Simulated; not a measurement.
# GaN₂H (triplet): PBE, r2SCAN, PBE0, B3LYP, BHLYP over vertical spin and charge gaps and displaced geometries, cc-pVDZ

Aim: run GaN₂H (triplet) with these functionals over vertical spin and charge gaps and displaced geometries, and hold them against the top wave-function level at the same points.

The runs use an electronic-structure code, Gaussian basis; cc-pVDZ, all electrons in the functionals.

The runs, in order: PBE, r2SCAN, PBE0, B3LYP, BHLYP, at charge 0, triplet; charge 0, singlet; charge 0, quintet; charge 1, doublet; charge 1, quartet; displaced geometry v1; displaced geometry v2 (not every functional at every point).

34 further runs of the same task are left out: 4 for a known fault of the program, 11 that didn't finish, 19 set aside as unsound or not needed.

## (1) What is computed

The geometry is a PBE0/def2-TZVP stationary point (not a proven minimum). No spin-orbit coupling is included. The filled d shell of Ga may be among the frozen orbitals whatever the setting's name suggests; the logs give the count.

4 atoms, charge 0, spin multiplicity 3.

Atoms are counted from 1 here; the program's logs count them from 0.

Bond lengths: Ga1–N2 1.931 Å, N2–N3 1.221 Å, N3–H4 1.025 Å. Angles: Ga1–N2–N3 159.6°, N2–N3–H4 120.5°.

No dispersion term is added. B3LYP takes the VWN-RPA correlation.

The geometry shown and the zero of energy belong to the point charge 0, triplet. The yardstick, UCCSDT(Q), and other wave-function levels (R restricted, U unrestricted, valence and pair active spaces) come from earlier runs.

## (2) PBE, charge 0, triplet

Input file in.yaml:

```yaml
crystal:
  periodic: [false, false, false]
  atoms:
    - {symbol: Ga, position_ang: [0.000012, -0.128408, 2.216041]}
    - {symbol: N, position_ang: [0.000052, 0.027110, 0.291499]}
    - {symbol: N, position_ang: [0.000009, -0.304058, -0.883846]}
    - {symbol: H, position_ang: [-0.000074, 0.405356, -1.623694]}
basis:
  gaussian: {orbitals: cc-pVDZ}
magnetization: {spin_polarized: true, initial_magnetization: 2}
hamiltonian: {xc: {name: PBE}}
output: {orbitals: {seedname: orbitals}}
```

Command:

```bash
> dft run in.yaml --threads 1 --pin off --events-out ev --progress --plain --max-ram 2393MiB
```

Log, cut to the lines that bear on the results:

```text
Functional definition: PBE
  name "PBE"
  cite "Perdew, Burke & Ernzerhof, Phys. Rev. Lett. 77, 3865 (1996) doi:10.1103/PhysRevLett.77.3865"
  parent pbe
[...]
832 factors; their error is unknown
[...]
mean field -55360.16369114 eV, -2034.4484911826 hartree, gradient 1.9e-5 eV, S^2 2.004043; 1 other end points of the search recorded, 0 dependent functions left out
reference -55360.16372450 eV, -2034.4484924086 hartree; 24, 22 occupied and 36, 38 virtual orbitals, 832 factors
Total energy: -55360.16372450 eV, -2034.4484924086 hartree
```

Run time: 1.8 s. Hardware: 1 thread of Arm Neoverse V2, shared host.

From the report: ⟨S²⟩ of the determinant 2.004 (pure triplet: 2.00).

## (3) PBE, charge 0, singlet

in.yaml, as its differences from that of step 2:

```diff
@@ -9,3 +9,3 @@
   gaussian: {orbitals: cc-pVDZ}
-magnetization: {spin_polarized: true, initial_magnetization: 2}
+magnetization: {spin_polarized: true, initial_magnetization: 0}
 hamiltonian: {xc: {name: PBE}}
```

Same command.

Log, cut to the lines that bear on the results:

```text
Functional definition: PBE
  name "PBE"
  cite "Perdew, Burke & Ernzerhof, Phys. Rev. Lett. 77, 3865 (1996) doi:10.1103/PhysRevLett.77.3865"
  parent pbe
[...]
832 factors; their error is unknown
[...]
mean field -55360.40411917 eV, -2034.4573267497 hartree, gradient 1.6e-5 eV, S^2 0.273236; 6 other end points of the search recorded, 0 dependent functions left out
reference -55360.40415102 eV, -2034.4573279203 hartree; 23, 23 occupied and 37, 37 virtual orbitals, 832 factors
Total energy: -55360.40415102 eV, -2034.4573279203 hartree
```

Run time: 4 s. Hardware: 1 thread of Arm Neoverse V2, shared host.

From the report: ⟨S²⟩ of the determinant 0.273 (pure singlet: 0.00).

From charge 0, triplet: -5.5 kcal/mol.

## (4) PBE, charge 0, quintet

in.yaml, as its differences from that of step 3:

```diff
@@ -9,3 +9,3 @@
   gaussian: {orbitals: cc-pVDZ}
-magnetization: {spin_polarized: true, initial_magnetization: 0}
+magnetization: {spin_polarized: true, initial_magnetization: 4}
 hamiltonian: {xc: {name: PBE}}
```

Same command.

Log, cut to the lines that bear on the results:

```text
Functional definition: PBE
  name "PBE"
  cite "Perdew, Burke & Ernzerhof, Phys. Rev. Lett. 77, 3865 (1996) doi:10.1103/PhysRevLett.77.3865"
  parent pbe
[...]
832 factors; their error is unknown
[...]
mean field -55356.29117685 eV, -2034.3061789075 hartree, gradient 2.4e-5 eV, S^2 6.003092; 3 other end points of the search recorded, 0 dependent functions left out
reference -55356.29121068 eV, -2034.3061801508 hartree; 25, 21 occupied and 35, 39 virtual orbitals, 832 factors
Total energy: -55356.29121068 eV, -2034.3061801508 hartree
```

It took 2.3 s on 1 thread of Arm Neoverse V2, shared host.

From the report: ⟨S²⟩ of the determinant 6.003 (pure quintet: 6.00).

From charge 0, triplet: +89.3 kcal/mol.

## (5) PBE, charge 1, doublet

in.yaml, as its differences from that of step 4:

```diff
@@ -9,3 +9,4 @@
   gaussian: {orbitals: cc-pVDZ}
-magnetization: {spin_polarized: true, initial_magnetization: 4}
+total_charge: 1
+magnetization: {spin_polarized: true, initial_magnetization: 1}
 hamiltonian: {xc: {name: PBE}}
```

Same command.

Log, cut to the lines that bear on the results:

```text
Functional definition: PBE
  name "PBE"
  cite "Perdew, Burke & Ernzerhof, Phys. Rev. Lett. 77, 3865 (1996) doi:10.1103/PhysRevLett.77.3865"
  parent pbe
[...]
832 factors; their error is unknown
[...]
mean field -55353.16605809 eV, -2034.1913329111 hartree, gradient 7.6e-5 eV, S^2 0.752622; 2 other end points of the search recorded, 0 dependent functions left out
reference -55353.16608805 eV, -2034.1913340123 hartree; 23, 22 occupied and 37, 38 virtual orbitals, 832 factors
Total energy: -55353.16608805 eV, -2034.1913340123 hartree
```

It took 2.4 s on 1 thread of Arm Neoverse V2, shared host.

From the report: ⟨S²⟩ of the determinant 0.753 (pure doublet: 0.75).

From charge 0, triplet: +161.4 kcal/mol.

## (6) PBE, charge 1, quartet

in.yaml, as its differences from that of step 5:

```diff
@@ -10,3 +10,3 @@
 total_charge: 1
-magnetization: {spin_polarized: true, initial_magnetization: 1}
+magnetization: {spin_polarized: true, initial_magnetization: 3}
 hamiltonian: {xc: {name: PBE}}
```

Launched as before.

Log, cut to the lines that bear on the results:

```text
Functional definition: PBE
  name "PBE"
  cite "Perdew, Burke & Ernzerhof, Phys. Rev. Lett. 77, 3865 (1996) doi:10.1103/PhysRevLett.77.3865"
  parent pbe
[...]
832 factors; their error is unknown
[...]
mean field -55350.67047561 eV, -2034.0996219467 hartree, gradient 1.8e-5 eV, S^2 3.753127; 1 other end points of the search recorded, 0 dependent functions left out
reference -55350.67051139 eV, -2034.0996232618 hartree; 24, 21 occupied and 36, 39 virtual orbitals, 832 factors
Total energy: -55350.67051139 eV, -2034.0996232618 hartree
```

Wall time 1.8 s (1 thread of Arm Neoverse V2, shared host).

From the report: ⟨S²⟩ of the determinant 3.753 (pure quartet: 3.75).

From charge 0, triplet: +218.9 kcal/mol.

## (7) PBE, displaced geometry v1

Input file in.yaml:

```yaml
crystal:
  periodic: [false, false, false]
  atoms:
    - {symbol: Ga, position_ang: [0.002349, -0.130253, 2.238262]}
    - {symbol: N, position_ang: [0.001556, 0.009123, 0.302567]}
    - {symbol: N, position_ang: [0.049477, -0.262735, -0.915391]}
    - {symbol: H, position_ang: [-0.053383, 0.383865, -1.625437]}
basis:
  gaussian: {orbitals: cc-pVDZ}
magnetization: {spin_polarized: true, initial_magnetization: 2}
hamiltonian: {xc: {name: PBE}}
output: {orbitals: {seedname: orbitals}}
```

The command is unchanged.

Log, cut to the lines that bear on the results:

```text
Functional definition: PBE
  name "PBE"
  cite "Perdew, Burke & Ernzerhof, Phys. Rev. Lett. 77, 3865 (1996) doi:10.1103/PhysRevLett.77.3865"
  parent pbe
[...]
832 factors; their error is unknown
[...]
mean field -55360.03808416 eV, -2034.4438752115 hartree, gradient 1.3e-5 eV, S^2 2.003938; 0 other end points of the search recorded, 0 dependent functions left out
reference -55360.03811639 eV, -2034.4438763957 hartree; 24, 22 occupied and 36, 38 virtual orbitals, 832 factors
Total energy: -55360.03811639 eV, -2034.4438763957 hartree
```

It took 1.4 s on 1 thread of Arm Neoverse V2, shared host.

From the report: ⟨S²⟩ of the determinant 2.004 (pure triplet: 2.00).

From charge 0, triplet: +2.9 kcal/mol.

## (8) PBE, displaced geometry v2

Input file in.yaml:

```yaml
crystal:
  periodic: [false, false, false]
  atoms:
    - {symbol: Ga, position_ang: [0.064581, -0.104659, 2.206882]}
    - {symbol: N, position_ang: [-0.100254, 0.059233, 0.293934]}
    - {symbol: N, position_ang: [-0.023676, -0.304359, -0.889591]}
    - {symbol: H, position_ang: [0.059349, 0.349785, -1.611225]}
basis:
  gaussian: {orbitals: cc-pVDZ}
magnetization: {spin_polarized: true, initial_magnetization: 2}
hamiltonian: {xc: {name: PBE}}
output: {orbitals: {seedname: orbitals}}
```

Same command.

Log, cut to the lines that bear on the results:

```text
Functional definition: PBE
  name "PBE"
  cite "Perdew, Burke & Ernzerhof, Phys. Rev. Lett. 77, 3865 (1996) doi:10.1103/PhysRevLett.77.3865"
  parent pbe
[...]
832 factors; their error is unknown
[...]
mean field -55360.07251686 eV, -2034.4451405896 hartree, gradient 1.4e-5 eV, S^2 2.004324; 1 other end points of the search recorded, 0 dependent functions left out
reference -55360.07254920 eV, -2034.4451417783 hartree; 24, 22 occupied and 36, 38 virtual orbitals, 832 factors
Total energy: -55360.07254920 eV, -2034.4451417783 hartree
```

Wall time 1.7 s (1 thread of Arm Neoverse V2, shared host).

From the report: ⟨S²⟩ of the determinant 2.004 (pure triplet: 2.00).

From charge 0, triplet: +2.1 kcal/mol.

## (9) r2SCAN, charge 0, triplet

Input file in.yaml:

```yaml
crystal:
  periodic: [false, false, false]
  atoms:
    - {symbol: Ga, position_ang: [0.000012, -0.128408, 2.216041]}
    - {symbol: N, position_ang: [0.000052, 0.027110, 0.291499]}
    - {symbol: N, position_ang: [0.000009, -0.304058, -0.883846]}
    - {symbol: H, position_ang: [-0.000074, 0.405356, -1.623694]}
basis:
  gaussian: {orbitals: cc-pVDZ}
magnetization: {spin_polarized: true, initial_magnetization: 2}
hamiltonian: {xc: {name: r2SCAN}}
output: {forces: true}
```

Launched as before.

Log:

```text
Functional definition: r2SCAN
  name "r2SCAN"
  cite "Furness, Kaplan, Ning, Perdew & Sun, J. Phys. Chem. Lett. 11, 8208 (2020) doi:10.1021/acs.jpclett.0c02405"
  cite "Furness, Kaplan, Ning, Perdew & Sun, J. Phys. Chem. Lett. 11, 9248 (2020) doi:10.1021/acs.jpclett.0c03077"
  parent r2scan
  parameter k0 = 0.174
  parameter k1 = 0.065
  parameter a1 = 4.9479
  exchange = r2scan_x(k0 = k0, k1 = k1, a1 = a1)
  correlation = r2scan_c
832 factors; their error is unknown
mean field evaluation 1: about -55363.0763 eV, gradient 3.4e1 eV
mean field evaluation 2: about -55274.6934 eV, gradient 1.1e2 eV
mean field evaluation 4: about -55367.6023 eV, gradient 1.9e1 eV
mean field evaluation 8: about -55369.3540 eV, gradient 7.3e-2 eV
mean field evaluation 16: about -55369.3321 eV, gradient 1.1e-4 eV
mean field -55369.33213346 eV, -2034.7854252235 hartree, gradient 4.3e-5 eV, S^2 2.010450; 0 other end points of the search recorded, 0 dependent functions left out
the calculation of the forces begins
reference -55369.33214593 eV, -2034.7854256815 hartree; 24, 22 occupied and 36, 38 virtual orbitals, 832 factors
Total energy: -55369.33214593 eV, -2034.7854256815 hartree
Atom 0 at     0.000012    -0.128408     2.216041 Å, force     0.000024    -0.026676     0.282384 eV/Å
Atom 1 at     0.000052     0.027110     0.291499 Å, force    -0.000040     0.246884     0.301299 eV/Å
Atom 2 at     0.000009    -0.304058    -0.883846 Å, force     0.000030    -0.573566    -0.297066 eV/Å
Atom 3 at    -0.000074     0.405356    -1.623694 Å, force    -0.000014     0.353359    -0.286617 eV/Å
Dipole moment:    -0.000036     0.182373    -0.240531 e Å
```

Wall time 4.1 s (1 thread of Arm Neoverse V2, shared host).

From the report: ⟨S²⟩ of the determinant 2.010 (pure triplet: 2.00).

## (10) r2SCAN, charge 0, singlet

in.yaml, as its differences from that of step 9:

```diff
@@ -9,4 +9,3 @@
   gaussian: {orbitals: cc-pVDZ}
-magnetization: {spin_polarized: true, initial_magnetization: 2}
+magnetization: {spin_polarized: true, initial_magnetization: 0}
 hamiltonian: {xc: {name: r2SCAN}}
-output: {forces: true}
```

Launched as before.

Log, cut to the lines that bear on the results:

```text
Functional definition: r2SCAN
  name "r2SCAN"
  cite "Furness, Kaplan, Ning, Perdew & Sun, J. Phys. Chem. Lett. 11, 8208 (2020) doi:10.1021/acs.jpclett.0c02405"
  cite "Furness, Kaplan, Ning, Perdew & Sun, J. Phys. Chem. Lett. 11, 9248 (2020) doi:10.1021/acs.jpclett.0c03077"
  parent r2scan
[...]
832 factors; their error is unknown
[...]
mean field -55369.46301360 eV, -2034.7902349798 hartree, gradient 2.1e-5 eV, S^2 0.407701; 8 other end points of the search recorded, 0 dependent functions left out
reference -55369.46302606 eV, -2034.7902354377 hartree; 23, 23 occupied and 37, 37 virtual orbitals, 832 factors
Total energy: -55369.46302606 eV, -2034.7902354377 hartree
```

It took 11 s on 1 thread of Arm Neoverse V2, shared host.

From the report: ⟨S²⟩ of the determinant 0.408 (pure singlet: 0.00).

From charge 0, triplet: -3.0 kcal/mol.

## (11) r2SCAN, charge 0, quintet

in.yaml, as its differences from that of step 10:

```diff
@@ -9,3 +9,4 @@
   gaussian: {orbitals: cc-pVDZ}
-magnetization: {spin_polarized: true, initial_magnetization: 0}
+magnetization: {spin_polarized: true, initial_magnetization: 4}
 hamiltonian: {xc: {name: r2SCAN}}
+output: {forces: true}
```

Same command.

Log:

```text
Functional definition: r2SCAN
  name "r2SCAN"
  cite "Furness, Kaplan, Ning, Perdew & Sun, J. Phys. Chem. Lett. 11, 8208 (2020) doi:10.1021/acs.jpclett.0c02405"
  cite "Furness, Kaplan, Ning, Perdew & Sun, J. Phys. Chem. Lett. 11, 9248 (2020) doi:10.1021/acs.jpclett.0c03077"
  parent r2scan
  parameter k0 = 0.174
  parameter k1 = 0.065
  parameter a1 = 4.9479
  exchange = r2scan_x(k0 = k0, k1 = k1, a1 = a1)
  correlation = r2scan_c
832 factors; their error is unknown
mean field evaluation 1: about -55360.6609 eV, gradient 3.0e1 eV
mean field evaluation 2: about -55298.8943 eV, gradient 9.2e1 eV
mean field evaluation 4: about -55363.9543 eV, gradient 2.0e1 eV
mean field evaluation 8: about -55365.7855 eV, gradient 9.8e-2 eV
mean field evaluation 16: about -55365.7638 eV, gradient 5.2e-5 eV
mean field evaluation 32: about -55365.2704 eV, gradient 1.7e0 eV
mean field -55365.76375675 eV, -2034.6542897982 hartree, gradient 2.6e-5 eV, S^2 6.008133; 3 other end points of the search recorded, 0 dependent functions left out
the calculation of the forces begins
reference -55365.76376965 eV, -2034.6542902719 hartree; 25, 21 occupied and 35, 39 virtual orbitals, 832 factors
Total energy: -55365.76376965 eV, -2034.6542902719 hartree
Atom 0 at     0.000012    -0.128408     2.216041 Å, force     0.000057    -0.138135    -0.628158 eV/Å
Atom 1 at     0.000052     0.027110     0.291499 Å, force    -0.000117     0.623420     0.411160 eV/Å
Atom 2 at     0.000009    -0.304058    -0.883846 Å, force     0.000058    -1.134589     0.501293 eV/Å
Atom 3 at    -0.000074     0.405356    -1.623694 Å, force     0.000002     0.649304    -0.284294 eV/Å
Dipole moment:    -0.000039     0.202712    -0.196184 e Å
```

Run time: 7 s. Hardware: 1 thread of Arm Neoverse V2, shared host.

From the report: ⟨S²⟩ of the determinant 6.008 (pure quintet: 6.00).

From charge 0, triplet: +82.3 kcal/mol.

## (12) r2SCAN, charge 1, doublet

in.yaml, as its differences from that of step 11:

```diff
@@ -9,4 +9,4 @@
   gaussian: {orbitals: cc-pVDZ}
-magnetization: {spin_polarized: true, initial_magnetization: 4}
+total_charge: 1
+magnetization: {spin_polarized: true, initial_magnetization: 1}
 hamiltonian: {xc: {name: r2SCAN}}
-output: {forces: true}
```

Same command.

Log, cut to the lines that bear on the results:

```text
Functional definition: r2SCAN
  name "r2SCAN"
  cite "Furness, Kaplan, Ning, Perdew & Sun, J. Phys. Chem. Lett. 11, 8208 (2020) doi:10.1021/acs.jpclett.0c02405"
  cite "Furness, Kaplan, Ning, Perdew & Sun, J. Phys. Chem. Lett. 11, 9248 (2020) doi:10.1021/acs.jpclett.0c03077"
  parent r2scan
[...]
832 factors; their error is unknown
[...]
mean field -55362.15302743 eV, -2034.5215979430 hartree, gradient 5.7e-5 eV, S^2 0.757268; 2 other end points of the search recorded, 0 dependent functions left out
reference -55362.15303849 eV, -2034.5215983494 hartree; 23, 22 occupied and 37, 38 virtual orbitals, 832 factors
Total energy: -55362.15303849 eV, -2034.5215983494 hartree
```

It took 5.5 s on 1 thread of Arm Neoverse V2, shared host.

From the report: ⟨S²⟩ of the determinant 0.757 (pure doublet: 0.75).

From charge 0, triplet: +165.6 kcal/mol.

## (13) r2SCAN, charge 1, quartet

in.yaml, as its differences from that of step 12:

```diff
@@ -10,3 +10,4 @@
 total_charge: 1
-magnetization: {spin_polarized: true, initial_magnetization: 1}
+magnetization: {spin_polarized: true, initial_magnetization: 3}
 hamiltonian: {xc: {name: r2SCAN}}
+output: {forces: true}
```

The command is unchanged.

Log:

```text
Functional definition: r2SCAN
  name "r2SCAN"
  cite "Furness, Kaplan, Ning, Perdew & Sun, J. Phys. Chem. Lett. 11, 8208 (2020) doi:10.1021/acs.jpclett.0c02405"
  cite "Furness, Kaplan, Ning, Perdew & Sun, J. Phys. Chem. Lett. 11, 9248 (2020) doi:10.1021/acs.jpclett.0c03077"
  parent r2scan
  parameter k0 = 0.174
  parameter k1 = 0.065
  parameter a1 = 4.9479
  exchange = r2scan_x(k0 = k0, k1 = k1, a1 = a1)
  correlation = r2scan_c
832 factors; their error is unknown
mean field evaluation 1: about -55341.9611 eV, gradient 5.5e1 eV
mean field evaluation 2: about -55146.2030 eV, gradient 1.5e2 eV
mean field evaluation 4: about -55339.6405 eV, gradient 5.8e1 eV
mean field evaluation 8: about -55359.9491 eV, gradient 2.1e-1 eV
mean field evaluation 16: about -55359.9279 eV, gradient 3.4e-3 eV
mean field -55359.92794813 eV, -2034.4398277867 hartree, gradient 6.9e-5 eV, S^2 3.758800; 0 other end points of the search recorded, 0 dependent functions left out
the calculation of the forces begins
reference -55359.92796202 eV, -2034.4398282973 hartree; 24, 21 occupied and 36, 39 virtual orbitals, 832 factors
Total energy: -55359.92796202 eV, -2034.4398282973 hartree
Atom 0 at     0.000012    -0.128408     2.216041 Å, force     0.000099     0.153252    -2.215960 eV/Å
Atom 1 at     0.000052     0.027110     0.291499 Å, force    -0.000185    -0.483382     1.282510 eV/Å
Atom 2 at     0.000009    -0.304058    -0.883846 Å, force     0.000096    -0.038667     1.499305 eV/Å
Atom 3 at    -0.000074     0.405356    -1.623694 Å, force    -0.000010     0.368798    -0.565855 eV/Å
Dipole moment:    -0.000047     0.152023     0.045951 e Å
```

Wall time 4.5 s (1 thread of Arm Neoverse V2, shared host).

From the report: ⟨S²⟩ of the determinant 3.759 (pure quartet: 3.75).

From charge 0, triplet: +216.9 kcal/mol.

## (14) r2SCAN, displaced geometry v1

Input file in.yaml:

```yaml
crystal:
  periodic: [false, false, false]
  atoms:
    - {symbol: Ga, position_ang: [0.002349, -0.130253, 2.238262]}
    - {symbol: N, position_ang: [0.001556, 0.009123, 0.302567]}
    - {symbol: N, position_ang: [0.049477, -0.262735, -0.915391]}
    - {symbol: H, position_ang: [-0.053383, 0.383865, -1.625437]}
basis:
  gaussian: {orbitals: cc-pVDZ}
magnetization: {spin_polarized: true, initial_magnetization: 2}
hamiltonian: {xc: {name: r2SCAN}}
```

Launched as before.

Log, cut to the lines that bear on the results:

```text
Functional definition: r2SCAN
  name "r2SCAN"
  cite "Furness, Kaplan, Ning, Perdew & Sun, J. Phys. Chem. Lett. 11, 8208 (2020) doi:10.1021/acs.jpclett.0c02405"
  cite "Furness, Kaplan, Ning, Perdew & Sun, J. Phys. Chem. Lett. 11, 9248 (2020) doi:10.1021/acs.jpclett.0c03077"
  parent r2scan
[...]
832 factors; their error is unknown
[...]
mean field -55369.20292149 eV, -2034.7806767711 hartree, gradient 5.2e-5 eV, S^2 2.009829; 0 other end points of the search recorded, 0 dependent functions left out
reference -55369.20293394 eV, -2034.7806772285 hartree; 24, 22 occupied and 36, 38 virtual orbitals, 832 factors
Total energy: -55369.20293394 eV, -2034.7806772285 hartree
```

It took 4.1 s on 1 thread of Arm Neoverse V2, shared host.

From the report: ⟨S²⟩ of the determinant 2.010 (pure triplet: 2.00).

From charge 0, triplet: +3.0 kcal/mol.

## (15) r2SCAN, displaced geometry v2

Input file in.yaml:

```yaml
crystal:
  periodic: [false, false, false]
  atoms:
    - {symbol: Ga, position_ang: [0.064581, -0.104659, 2.206882]}
    - {symbol: N, position_ang: [-0.100254, 0.059233, 0.293934]}
    - {symbol: N, position_ang: [-0.023676, -0.304359, -0.889591]}
    - {symbol: H, position_ang: [0.059349, 0.349785, -1.611225]}
basis:
  gaussian: {orbitals: cc-pVDZ}
magnetization: {spin_polarized: true, initial_magnetization: 2}
hamiltonian: {xc: {name: r2SCAN}}
```

Same command.

Log, cut to the lines that bear on the results:

```text
Functional definition: r2SCAN
  name "r2SCAN"
  cite "Furness, Kaplan, Ning, Perdew & Sun, J. Phys. Chem. Lett. 11, 8208 (2020) doi:10.1021/acs.jpclett.0c02405"
  cite "Furness, Kaplan, Ning, Perdew & Sun, J. Phys. Chem. Lett. 11, 9248 (2020) doi:10.1021/acs.jpclett.0c03077"
  parent r2scan
[...]
832 factors; their error is unknown
[...]
mean field -55369.25094489 eV, -2034.7824415985 hartree, gradient 8.1e-5 eV, S^2 2.011211; 0 other end points of the search recorded, 0 dependent functions left out
reference -55369.25095733 eV, -2034.7824420558 hartree; 24, 22 occupied and 36, 38 virtual orbitals, 832 factors
Total energy: -55369.25095733 eV, -2034.7824420558 hartree
```

Run time: 3.9 s. Hardware: 1 thread of Arm Neoverse V2, shared host.

From the report: ⟨S²⟩ of the determinant 2.011 (pure triplet: 2.00).

From charge 0, triplet: +1.9 kcal/mol.

[end of part 1 of 3]
